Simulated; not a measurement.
**AlInSb₂: a line through a two-coordinate scan**

Aim: follow the energy of AlInSb₂ (P-4m2, No. 115; 4 atoms in the cell) along one coordinate, shift of Sb3 along [0 0 1], with the other held at c/a of the conventional cell at fixed volume = 1.530.

Computed with an electronic-structure code (DFT PBE, scalar-relativistic, plane waves, PAW, unless a step's input says otherwise).

1 further run of the same task is left out (set aside as unsound or not needed).

## 1. The structure to begin with

It takes space group P-4m2 (No. 115, tetragonal). The conventional cell has a = 4.538 Å, b = 4.538 Å, c = 6.431 Å, α = 90.00°, β = 90.00°, γ = 90.00°. Al (site symmetry -4m2) has 4 Sb at 2.72 Å as nearest neighbours. In (site symmetry -4m2) is surrounded by 4 Sb at 2.85 Å. Around Sb (site symmetry 2mm) lie 2 Al at 2.72 Å and 2 In at 2.85 Å.

As a file:

```cif
data_structure
_symmetry_space_group_name_H-M 'P-4m2'
_symmetry_Int_Tables_number 115
_cell_length_a 4.5383
_cell_length_b 4.5383
_cell_length_c 6.4307
_cell_angle_alpha 90.000
_cell_angle_beta 90.000
_cell_angle_gamma 90.000
_cell_volume 132.45
loop_
_atom_site_label
_atom_site_type_symbol
_atom_site_symmetry_multiplicity
_atom_site_Wyckoff_symbol
_atom_site_fract_x
_atom_site_fract_y
_atom_site_fract_z
_atom_site_occupancy
Al1 Al 1 a 0.00000 0.00000 0.00000 1
In1 In 1 c 0.50000 0.50000 0.50000 1
Sb1 Sb 2 g 0.00000 0.50000 0.23239 1
```

It goes back to an entry of the Materials Project, which need not be the stable form.

This cell was relaxed beforehand with the same method: volume 33.11 Å³/atom, gap on the mesh 0.27 eV.

## 2. Plan of the line

Atoms count from 1 in the order of the input.

The energy is mapped over a free internal coordinate and the cell.

The axes are (1) shift of Sb3 along [0 0 1], its symmetry partners moved as symmetry demands (measured in the relaxed cell): 5 values from −0.250 Å; (2) c/a of the conventional cell at fixed volume: 5 values from 1.304 to 1.530.

Nothing else is relaxed (all other coordinates fixed). Energies count from the relaxed crystal. Points are written as (first, second).

## 3. Grid point (−0.250 Å, 1.530)

The input, input.yaml:

```yaml
crystal:
  lattice:
    - [4.4234126186, 0.0, 0.0]
    - [0.0, 4.4234126186, 0.0]
    - [0.0, 0.0, 6.7691483302]
  atoms:
    - { symbol: Al, position: [0.0, 0.0, 0.0] }
    - { symbol: In, position: [0.5, 0.5, 0.5] }
    - { symbol: Sb, position: [0.0, 0.5, 0.1935105652] }
    - { symbol: Sb, position: [0.5, 0.0, 0.8064894348] }
basis:
  ecutwfc: 420
kpoints:
  mp_grid: { grid: [8, 8, 6] }
hamiltonian:
  xc: pbe
scf:
  occupations: { method: gaussian, width: 0.03 }
output:
  forces: true
  stress: true
  eigenvalues: true
```

Run with:

```console
$ dft run input.yaml --threads 1 --pin off --max-ram 2048MiB --backend cpu --events-out ev --progress --plain --runs-dir out
```

Output:

```text
Warning: RAYON_NUM_THREADS=1 ignored (pool sized by the plan → 1); use --threads N
Engine: dft, x86_64-unknown-linux-gnu
Pseudopotentials: kind: paw
Pseudopotential: Al, paw, valence charge 3, recommended cutoff 420 eV (normal), Al.paw
Pseudopotential: In, paw, valence charge 13, recommended cutoff 420 eV (normal), In.paw
Pseudopotential: Sb, paw, valence charge 15, recommended cutoff 420 eV (normal), Sb.paw
Functional definition: PBE
  parameter kappa = 0.804
  parameter beta = 0.06672455060314922
  exchange = pbe_x(kappa = kappa, mu = beta*pi^2/3)
  correlation = pbe_c(beta = beta)
Crystal: 4 atoms, lattice volume = 132.449 Å³
Basis set: ecut = 420 eV, 2607 PW (Γ), exchange–correlation on 60×60×96 points (8 copies of the dense FFT grid, shifted against one another)
Bands: 28, of which v1, the nominal top of the filled ones, is band 23 counted from 1 (22 counted from 0)
Symmetry: 8 space group operations
Space group: P-4m2 (ITA 115), of the structure as read, at distance tolerance 5.1e-5 Å
k-points: 60 of 384 (time reversal used)
Non-local potential: Al, projectors of the file, l = 0: 2, l = 1: 2, l = 2: 1
Non-local potential: In, projectors of the file, l = 0: 2, l = 1: 2, l = 2: 2, l = 3: 2
Non-local potential: Sb, projectors of the file, l = 0: 2, l = 1: 2, l = 2: 2, l = 3: 2
PAW form: soft (Blöchl's): semilocal exchange-correlation on the pseudo side does not see the compensation charge
PAW one-centre angular grid: Al, 110 points (default); XC on 64 Gauss nodes
PAW one-centre angular grid: In, 590 points (default); XC on 64 Gauss nodes
PAW one-centre angular grid: Sb, 590 points (default); XC on 64 Gauss nodes
Initial density: superposition of atomic densities (neutral atoms: chi_scale 0, normalization atom), corrected by the library's trained network
Initial wavefunctions: pseudopotential atomic-orbital guess
Functional: x = pbe(κ = 0.804, μ = 0.2195149727645171), c = pbe(β = 0.06672455060314922)
SCF iter   1: F=—  HF=-19104.230456 eV  |F-HF|=—  |Δ(HF+E_count)|=         —  Δρ=1.50e-3  dr2=4.05e-3  ethr=1.77e-3  ⟨swp⟩=7.6  Hψ=8075  notcnv=0
preconditioner: auto → Resta (q_TF=auto, 2.287 Å⁻¹)  ε∞=3.2  [insulator: Δε(μ)=0.033 eV  Ē_g=11.042 eV  σ=0.030 eV  W_gap=0.56  n_scr=28 (ndim 8)  ℏωp=16.5 eV  f_vac=0.064  D(μ)=0.56/eV (n_scr^D=0)  ε∞_Penn≈3.2]
SCF iter   2: F=—  HF=-19104.227972 eV  |F-HF|=—  |Δ(HF+E_count)|=   2.48e-3  Δρ=7.98e-4  dr2=8.55e-4  ethr=8.80e-6  ⟨swp⟩=2.5  Hψ=3902  notcnv=0  defer=17
SCF iter   3: F=—  HF=-19104.228140 eV  |F-HF|=—  |Δ(HF+E_count)|=   1.69e-4  Δρ=3.06e-4  dr2=1.22e-4  ethr=1.86e-6  ⟨swp⟩=2.3  Hψ=2914  notcnv=0  defer=17
SCF iter   4: F=—  HF=-19104.228180 eV  |F-HF|=—  |Δ(HF+E_count)|=   4.00e-5  Δρ=1.13e-4  dr2=1.47e-5  ethr=2.64e-7  ⟨swp⟩=2.0  Hψ=2075  notcnv=0  defer=17
SCF iter   5: F=—  HF=-19104.228169 eV  |F-HF|=—  |Δ(HF+E_count)|=   1.11e-5  Δρ=2.22e-5  dr2=1.15e-6  ethr=3.19e-8  ⟨swp⟩=2.0  Hψ=3005  notcnv=0  defer=17
SCF iter   6: F=—  HF=-19104.228170 eV  |F-HF|=—  |Δ(HF+E_count)|=   6.62e-7  Δρ=9.67e-6  dr2=2.25e-7  ethr=2.50e-9  ⟨swp⟩=2.0  Hψ=2671  notcnv=0  defer=17
SCF iter   7: F=-19104.228170 eV  HF=-19104.228170 eV  |F-HF|=1.83e-9  |Δ(HF+E_count)|=   1.56e-7  Δρ=3.23e-6  dr2=1.33e-8  ethr=2.17e-10  ⟨swp⟩=9.6  Hψ=7380  notcnv=0
SCF 1 converged in 7 iterations: F = -19104.228170 eV  dr2 = 1.33e-8
SCF converged after 7 iterations
Free energy (F): -19104.228170 eV
Harris-Foulkes:  -19104.228170 eV  (|F-HF|=1.83e-9)
Internal energy: -19104.227893 eV  (E = F + TS)
E sigma→0 (E₀):  -19104.228031 eV
Entropy (-TS):   -0.000277 eV (-0.069 meV/atom)
Fermi energy:    6.435510 eV
--- Per-component energies (eV) ---
  E_band       = -491.335020
  E_kinetic    = 678.688137
  E_local      = -5214.987045  (includes V_loc(G=0)·N_el)
  E_nonlocal   = 1103.898636
  E_hartree    = 2279.851771
  E_xc         = -530.457183
  E_vxc        = -318.763923  (∫ρ·V_xc dr)
  E_paw        = -13775.114477  (= ΣΔE_a)
  E_vpaw       = -1299.880613  (= ΣTr[D̂ρ^β])
  E_aug_tail   = 0.000021  (compensation charges beyond the density's cutoff)
  E_ewald      = -3646.107752
  E_smearing   = -0.000277  (= −TS)
  E_closure    = 0.000000  (closes the sum)
  Σ components = -19104.228170   (vs F -19104.228170, Δ=0.00e0)
--- Forces (eV/Å), atoms counted from 1 ---
  atom   1  Al    -0.00000000     0.00000000     0.00000000
  atom   2  In    -0.00000000     0.00000000     0.00000000
  atom   3  Sb    -0.00000000    -0.00000000     2.10284355
  atom   4  Sb     0.00000000    -0.00000000    -2.10284355
  max |Σ_I F_I| component: 4.44e-16 eV/Å
--- Stress (GPa, compression-positive) ---
        2.829072       0.000000       0.000000
        0.000000       2.829072      -0.000000
        0.000000      -0.000000      -1.616573
  P = ⅓ Tr σ = 1.3472 GPa (13.472 kbar)
--- Band table (eV; the first three rows and the last of 60) ---
  k-point 0: bands = ["-22.1095", "-22.1095", "-22.1013", "-22.0980", "-22.0935", "-22.0933", "-22.0933", "-22.0909", "-22.0779", "-22.0734", "-8.0735", "-8.0164", "-8.0095", "-8.0095", "-7.9843", "-4.3623", "-2.4181", "0.6474", "3.9778", "3.9778", "5.4922", "6.4447", "6.5725", "6.5725", "7.7984", "8.1375", "9.4242", "9.4242"]
  k-point 1: bands = ["-22.1095", "-22.1095", "-22.1013", "-22.0981", "-22.0935", "-22.0933", "-22.0933", "-22.0909", "-22.0778", "-22.0735", "-8.0737", "-8.0164", "-8.0096", "-8.0096", "-7.9840", "-4.3157", "-2.5704", "0.9253", "4.0203", "4.0203", "4.8249", "6.3952", "6.3952", "6.9006", "7.8042", "8.4300", "9.6302", "9.7365"]
  k-point 2: bands = ["-22.1095", "-22.1095", "-22.1012", "-22.0981", "-22.0936", "-22.0933", "-22.0933", "-22.0908", "-22.0778", "-22.0735", "-8.0741", "-8.0164", "-8.0097", "-8.0097", "-7.9833", "-4.2037", "-2.8616", "1.5895", "3.8355", "4.1170", "4.1170", "6.0787", "6.0787", "7.2812", "7.9155", "8.9714", "9.4509", "10.4473"]
  k-point 59: bands = ["-22.1154", "-22.1051", "-22.0980", "-22.0939", "-22.0939", "-22.0913", "-22.0906", "-22.0906", "-22.0770", "-22.0770", "-8.0387", "-8.0387", "-8.0325", "-8.0179", "-7.9705", "-2.4323", "-2.4323", "0.2998", "1.6061", "3.2964", "3.5789", "3.8273", "3.8273", "8.7402", "9.6939", "9.6939", "10.1500", "10.2730"]
```

Wall time 8.6 s (1 thread of Intel Xeon 6975P-C (Granite Rapids), shared host); peak memory 0.51 GiB.

Energy on the map's scale: 163 meV/atom.

## 4. The run at (−0.125 Å, 1.530)

Changes to input.yaml since step 3:

```diff
@@ -8,4 +8,4 @@
     - { symbol: In, position: [0.5, 0.5, 0.5] }
-    - { symbol: Sb, position: [0.0, 0.5, 0.1935105652] }
-    - { symbol: Sb, position: [0.5, 0.0, 0.8064894348] }
+    - { symbol: Sb, position: [0.0, 0.5, 0.212948541] }
+    - { symbol: Sb, position: [0.5, 0.0, 0.787051459] }
 basis:
```

Run with:

```console
$ dft run input.yaml --threads 1 --pin off --max-ram 2048MiB --backend cpu --events-out ev --progress --plain --runs-dir out
```

Output:

```text
Warning: RAYON_NUM_THREADS=1 ignored (pool sized by the plan → 1); use --threads N
Engine: dft, x86_64-unknown-linux-gnu
Pseudopotentials: kind: paw
Pseudopotential: Al, paw, valence charge 3, recommended cutoff 420 eV (normal), Al.paw
Pseudopotential: In, paw, valence charge 13, recommended cutoff 420 eV (normal), In.paw
Pseudopotential: Sb, paw, valence charge 15, recommended cutoff 420 eV (normal), Sb.paw
Functional definition: PBE
  parameter kappa = 0.804
  parameter beta = 0.06672455060314922
  exchange = pbe_x(kappa = kappa, mu = beta*pi^2/3)
  correlation = pbe_c(beta = beta)
Crystal: 4 atoms, lattice volume = 132.449 Å³
Basis set: ecut = 420 eV, 2607 PW (Γ), exchange–correlation on 60×60×96 points (8 copies of the dense FFT grid, shifted against one another)
Bands: 28, of which v1, the nominal top of the filled ones, is band 23 counted from 1 (22 counted from 0)
Symmetry: 8 space group operations
Space group: P-4m2 (ITA 115), of the structure as read, at distance tolerance 5.1e-5 Å
k-points: 60 of 384 (time reversal used)
Non-local potential: Al, projectors of the file, l = 0: 2, l = 1: 2, l = 2: 1
Non-local potential: In, projectors of the file, l = 0: 2, l = 1: 2, l = 2: 2, l = 3: 2
Non-local potential: Sb, projectors of the file, l = 0: 2, l = 1: 2, l = 2: 2, l = 3: 2
PAW form: soft (Blöchl's): semilocal exchange-correlation on the pseudo side does not see the compensation charge
PAW one-centre angular grid: Al, 110 points (default); XC on 64 Gauss nodes
PAW one-centre angular grid: In, 590 points (default); XC on 64 Gauss nodes
PAW one-centre angular grid: Sb, 590 points (default); XC on 64 Gauss nodes
Initial density: superposition of atomic densities (neutral atoms: chi_scale 0, normalization atom), corrected by the library's trained network
Initial wavefunctions: pseudopotential atomic-orbital guess
Functional: x = pbe(κ = 0.804, μ = 0.2195149727645171), c = pbe(β = 0.06672455060314922)
SCF iter   1: F=—  HF=-19104.664633 eV  |F-HF|=—  |Δ(HF+E_count)|=         —  Δρ=1.29e-3  dr2=2.92e-3  ethr=1.77e-3  ⟨swp⟩=7.6  Hψ=8044  notcnv=0
preconditioner: auto → LDOS  [metal: Δε(μ)=0.025 eV  Ē_g=11.120 eV  σ=0.030 eV  W_gap=0.43  n_scr=28 (ndim 8)  ℏωp=16.5 eV  f_vac=0.063  D(μ)=0.74/eV (n_scr^D=2)  β→1.0]
SCF iter   2: F=—  HF=-19104.662367 eV  |F-HF|=—  |Δ(HF+E_count)|=   2.27e-3  Δρ=7.72e-4  dr2=7.40e-4  ethr=6.34e-6  ⟨swp⟩=2.0  Hψ=3782  notcnv=0  defer=57
SCF iter   3: F=—  HF=-19104.662103 eV  |F-HF|=—  |Δ(HF+E_count)|=   2.64e-4  Δρ=2.47e-4  dr2=1.03e-4  ethr=1.61e-6  ⟨swp⟩=2.0  Hψ=3006  notcnv=0  defer=57
SCF iter   4: F=—  HF=-19104.662070 eV  |F-HF|=—  |Δ(HF+E_count)|=   3.30e-5  Δρ=3.69e-5  dr2=6.20e-6  ethr=2.23e-7  ⟨swp⟩=2.0  Hψ=3006  notcnv=0  defer=57
SCF iter   5: F=—  HF=-19104.662074 eV  |F-HF|=—  |Δ(HF+E_count)|=   4.23e-6  Δρ=1.16e-5  dr2=2.29e-7  ethr=1.35e-8  ⟨swp⟩=3.0  Hψ=3006  notcnv=0  defer=57
SCF iter   6: F=-19104.662075 eV  HF=-19104.662075 eV  |F-HF|=6.01e-9  |Δ(HF+E_count)|=   1.87e-7  Δρ=3.80e-6  dr2=2.27e-8  ethr=2.17e-10  ⟨swp⟩=9.3  Hψ=7560  notcnv=0
SCF 1 converged in 6 iterations: F = -19104.662075 eV  dr2 = 2.27e-8
SCF converged after 6 iterations
Free energy (F): -19104.662075 eV
Harris-Foulkes:  -19104.662075 eV  (|F-HF|=6.01e-9)
Internal energy: -19104.661746 eV  (E = F + TS)
E sigma→0 (E₀):  -19104.661910 eV
Entropy (-TS):   -0.000329 eV (-0.082 meV/atom)
Fermi energy:    6.476782 eV
--- Per-component energies (eV) ---
  E_band       = -490.735686
  E_kinetic    = 678.114098
  E_local      = -5261.837648  (includes V_loc(G=0)·N_el)
  E_nonlocal   = 1103.803179
  E_hartree    = 2304.168405
  E_xc         = -530.134623
  E_vxc        = -318.415050  (∫ρ·V_xc dr)
  E_paw        = -13775.554144  (= ΣΔE_a)
  E_vpaw       = -1300.738724  (= ΣTr[D̂ρ^β])
  E_aug_tail   = 0.000021  (compensation charges beyond the density's cutoff)
  E_ewald      = -3623.221034
  E_smearing   = -0.000329  (= −TS)
  E_closure    = -0.000000  (closes the sum)
  Σ components = -19104.662075   (vs F -19104.662075, Δ=0.00e0)
--- Forces (eV/Å), atoms counted from 1 ---
  atom   1  Al    -0.00000000     0.00000000     0.00000000
  atom   2  In    -0.00000000     0.00000000     0.00000000
  atom   3  Sb     0.00000000    -0.00000000     1.15642299
  atom   4  Sb     0.00000000    -0.00000000    -1.15642299
  max |Σ_I F_I| component: 5.90e-17 eV/Å
--- Stress (GPa, compression-positive) ---
        1.435863       0.000000       0.000000
        0.000000       1.435863      -0.000000
        0.000000      -0.000000      -1.938265
  P = ⅓ Tr σ = 0.3112 GPa (3.112 kbar)
--- Band table (eV; the first three rows and the last of 60) ---
  k-point 0: bands = ["-22.0774", "-22.0774", "-22.0731", "-22.0731", "-22.0720", "-22.0708", "-22.0637", "-22.0632", "-22.0513", "-22.0490", "-8.1097", "-8.0466", "-8.0466", "-8.0338", "-8.0128", "-4.2119", "-2.4682", "0.5516", "4.2360", "4.2360", "5.7185", "6.4793", "6.4793", "6.4825", "7.9290", "8.0081", "9.3409", "9.3409"]
  k-point 1: bands = ["-22.0774", "-22.0774", "-22.0731", "-22.0731", "-22.0720", "-22.0708", "-22.0637", "-22.0632", "-22.0513", "-22.0491", "-8.1099", "-8.0466", "-8.0466", "-8.0338", "-8.0126", "-4.1496", "-2.6471", "0.8503", "4.2958", "4.2958", "4.8870", "6.2719", "6.2719", "7.1582", "7.9090", "8.2957", "9.4499", "9.6804"]
  k-point 2: bands = ["-22.0773", "-22.0773", "-22.0732", "-22.0732", "-22.0718", "-22.0710", "-22.0638", "-22.0632", "-22.0512", "-22.0492", "-8.1103", "-8.0467", "-8.0467", "-8.0338", "-8.0120", "-3.9825", "-3.0083", "1.5693", "3.7876", "4.4439", "4.4439", "5.8873", "5.8873", "7.6254", "8.0849", "8.8695", "9.2042", "10.4694"]
  k-point 59: bands = ["-22.0800", "-22.0771", "-22.0739", "-22.0735", "-22.0677", "-22.0677", "-22.0598", "-22.0598", "-22.0516", "-22.0516", "-8.0832", "-8.0832", "-8.0514", "-8.0432", "-7.9999", "-2.3322", "-2.3322", "0.6510", "1.3190", "3.3870", "3.5604", "3.7735", "3.7735", "8.9966", "9.8566", "9.8566", "10.0674", "10.0674"]
```

Run time: 8.2 s. Hardware: 1 thread of Intel Xeon 6975P-C (Granite Rapids), shared host; peak memory 0.5 GiB.

On the map this point reads 55 meV/atom.

## 5. Point (0.000 Å, 1.530)

Changes to input.yaml since step 4:

```diff
@@ -8,4 +8,4 @@
     - { symbol: In, position: [0.5, 0.5, 0.5] }
-    - { symbol: Sb, position: [0.0, 0.5, 0.212948541] }
-    - { symbol: Sb, position: [0.5, 0.0, 0.787051459] }
+    - { symbol: Sb, position: [0.0, 0.5, 0.2323865169] }
+    - { symbol: Sb, position: [0.5, 0.0, 0.7676134831] }
 basis:
```

Run with:

```console
$ dft run input.yaml --threads 1 --pin off --max-ram 2048MiB --backend cpu --events-out ev --progress --plain --runs-dir out
```

Output:

```text
Warning: RAYON_NUM_THREADS=1 ignored (pool sized by the plan → 1); use --threads N
Engine: dft, x86_64-unknown-linux-gnu
Pseudopotentials: kind: paw
Pseudopotential: Al, paw, valence charge 3, recommended cutoff 420 eV (normal), Al.paw
Pseudopotential: In, paw, valence charge 13, recommended cutoff 420 eV (normal), In.paw
Pseudopotential: Sb, paw, valence charge 15, recommended cutoff 420 eV (normal), Sb.paw
Functional definition: PBE
  parameter kappa = 0.804
  parameter beta = 0.06672455060314922
  exchange = pbe_x(kappa = kappa, mu = beta*pi^2/3)
  correlation = pbe_c(beta = beta)
Crystal: 4 atoms, lattice volume = 132.449 Å³
Basis set: ecut = 420 eV, 2607 PW (Γ), exchange–correlation on 60×60×96 points (8 copies of the dense FFT grid, shifted against one another)
Bands: 28, of which v1, the nominal top of the filled ones, is band 23 counted from 1 (22 counted from 0)
Symmetry: 8 space group operations
Space group: P-4m2 (ITA 115), of the structure as read, at distance tolerance 5.1e-5 Å
k-points: 60 of 384 (time reversal used)
Non-local potential: Al, projectors of the file, l = 0: 2, l = 1: 2, l = 2: 1
Non-local potential: In, projectors of the file, l = 0: 2, l = 1: 2, l = 2: 2, l = 3: 2
Non-local potential: Sb, projectors of the file, l = 0: 2, l = 1: 2, l = 2: 2, l = 3: 2
PAW form: soft (Blöchl's): semilocal exchange-correlation on the pseudo side does not see the compensation charge
PAW one-centre angular grid: Al, 110 points (default); XC on 64 Gauss nodes
PAW one-centre angular grid: In, 590 points (default); XC on 64 Gauss nodes
PAW one-centre angular grid: Sb, 590 points (default); XC on 64 Gauss nodes
Initial density: superposition of atomic densities (neutral atoms: chi_scale 0, normalization atom), corrected by the library's trained network
Initial wavefunctions: pseudopotential atomic-orbital guess
Functional: x = pbe(κ = 0.804, μ = 0.2195149727645171), c = pbe(β = 0.06672455060314922)
SCF iter   1: F=—  HF=-19104.826382 eV  |F-HF|=—  |Δ(HF+E_count)|=         —  Δρ=1.51e-3  dr2=6.21e-3  ethr=1.77e-3  ⟨swp⟩=7.7  Hψ=8049  notcnv=0
preconditioner: auto → Resta (q_TF=auto, 2.287 Å⁻¹)  ε∞=3.2  [insulator: Δε(μ)=0.077 eV  Ē_g=11.188 eV  σ=0.030 eV  W_gap=0.93  n_scr=28 (ndim 8)  ℏωp=16.5 eV  f_vac=0.061  D(μ)=0.05/eV (n_scr^D=0)  ε∞_Penn≈3.2]
SCF iter   2: F=—  HF=-19104.822627 eV  |F-HF|=—  |Δ(HF+E_count)|=   3.76e-3  Δρ=8.61e-4  dr2=2.01e-3  ethr=1.35e-5  ⟨swp⟩=2.1  Hψ=3103  notcnv=0  defer=11
SCF iter   3: F=—  HF=-19104.822652 eV  |F-HF|=—  |Δ(HF+E_count)|=   2.44e-5  Δρ=4.81e-4  dr2=2.64e-4  ethr=4.37e-6  ⟨swp⟩=2.0  Hψ=2582  notcnv=0  defer=11
SCF iter   4: F=—  HF=-19104.822601 eV  |F-HF|=—  |Δ(HF+E_count)|=   5.01e-5  Δρ=1.68e-4  dr2=4.50e-5  ethr=5.74e-7  ⟨swp⟩=2.1  Hψ=2434  notcnv=0  defer=11
SCF iter   5: F=—  HF=-19104.822658 eV  |F-HF|=—  |Δ(HF+E_count)|=   5.69e-5  Δρ=5.26e-5  dr2=5.56e-6  ethr=9.78e-8  ⟨swp⟩=2.0  Hψ=3002  notcnv=0  defer=12
SCF iter   6: F=—  HF=-19104.822661 eV  |F-HF|=—  |Δ(HF+E_count)|=   2.64e-6  Δρ=2.84e-5  dr2=9.06e-7  ethr=1.21e-8  ⟨swp⟩=3.0  Hψ=2715  notcnv=0  defer=12
SCF iter   7: F=-19104.822662 eV  HF=-19104.822661 eV  |F-HF|=6.75e-8  |Δ(HF+E_count)|=   4.73e-7  Δρ=3.86e-6  dr2=2.48e-8  ethr=2.17e-10  ⟨swp⟩=7.8  Hψ=8002  notcnv=0
SCF 1 converged in 7 iterations: F = -19104.822662 eV  dr2 = 2.48e-8
SCF converged after 7 iterations
Free energy (F): -19104.822662 eV
Harris-Foulkes:  -19104.822661 eV  (|F-HF|=6.75e-8)
Internal energy: -19104.822643 eV  (E = F + TS)
E sigma→0 (E₀):  -19104.822652 eV
Entropy (-TS):   -0.000018 eV (-0.005 meV/atom)
Fermi energy:    6.469707 eV
--- Per-component energies (eV) ---
  E_band       = -490.850000
  E_kinetic    = 677.932701
  E_local      = -5349.105811  (includes V_loc(G=0)·N_el)
  E_nonlocal   = 1103.672898
  E_hartree    = 2348.072486
  E_xc         = -530.029915
  E_vxc        = -318.333725  (∫ρ·V_xc dr)
  E_paw        = -13775.737104  (= ΣΔE_a)
  E_vpaw       = -1301.157738  (= ΣTr[D̂ρ^β])
  E_aug_tail   = 0.000021  (compensation charges beyond the density's cutoff)
  E_ewald      = -3579.627919
  E_smearing   = -0.000018  (= −TS)
  E_closure    = -0.000000  (closes the sum)
  Σ components = -19104.822662   (vs F -19104.822662, Δ=0.00e0)
--- Forces (eV/Å), atoms counted from 1 ---
  atom   1  Al    -0.00000000     0.00000000     0.00000000
  atom   2  In    -0.00000000     0.00000000     0.00000000
  atom   3  Sb     0.00000000    -0.00000000     0.03856075
  atom   4  Sb     0.00000000    -0.00000000    -0.03856075
  max |Σ_I F_I| component: 4.51e-17 eV/Å
--- Stress (GPa, compression-positive) ---
        0.917804       0.000000       0.000000
        0.000000       0.917804      -0.000000
        0.000000      -0.000000      -1.972249
  P = ⅓ Tr σ = -0.0455 GPa (-0.455 kbar)
--- Band table (eV; the first three rows and the last of 60) ---
  k-point 0: bands = ["-22.0759", "-22.0759", "-22.0687", "-22.0676", "-22.0624", "-22.0624", "-22.0530", "-22.0528", "-22.0466", "-22.0452", "-8.1669", "-8.1002", "-8.1002", "-8.0636", "-8.0556", "-4.1479", "-2.4887", "0.5133", "4.4091", "4.4091", "5.8857", "6.4248", "6.4248", "6.5081", "7.9377", "8.0284", "9.2768", "9.2768"]
  k-point 1: bands = ["-22.0759", "-22.0759", "-22.0686", "-22.0677", "-22.0624", "-22.0624", "-22.0530", "-22.0529", "-22.0465", "-22.0453", "-8.1671", "-8.1003", "-8.1003", "-8.0636", "-8.0554", "-4.0761", "-2.6829", "0.8238", "4.4851", "4.4851", "4.9339", "6.1920", "6.1920", "7.3835", "7.9344", "8.2433", "9.3106", "9.6337"]
  k-point 2: bands = ["-22.0758", "-22.0758", "-22.0684", "-22.0679", "-22.0624", "-22.0624", "-22.0530", "-22.0529", "-22.0464", "-22.0455", "-8.1675", "-8.1004", "-8.1004", "-8.0636", "-8.0549", "-3.8657", "-3.0952", "1.5759", "3.7686", "4.6957", "4.6957", "5.7330", "5.7330", "7.8888", "8.2619", "8.7593", "9.0066", "10.4708"]
  k-point 59: bands = ["-22.0769", "-22.0757", "-22.0651", "-22.0645", "-22.0645", "-22.0620", "-22.0493", "-22.0493", "-22.0473", "-22.0473", "-8.1455", "-8.1455", "-8.0848", "-8.0833", "-8.0433", "-2.2676", "-2.2676", "0.9879", "1.0045", "3.4426", "3.5588", "3.7385", "3.7385", "9.3358", "9.7747", "9.8880", "9.8880", "10.0208"]
```

It took 8.6 s on 1 thread of Intel Xeon 6975P-C (Granite Rapids), shared host; peak memory 0.51 GiB.

Energy on the map's scale: 15 meV/atom.

(Part 1 of 2 ends here.)
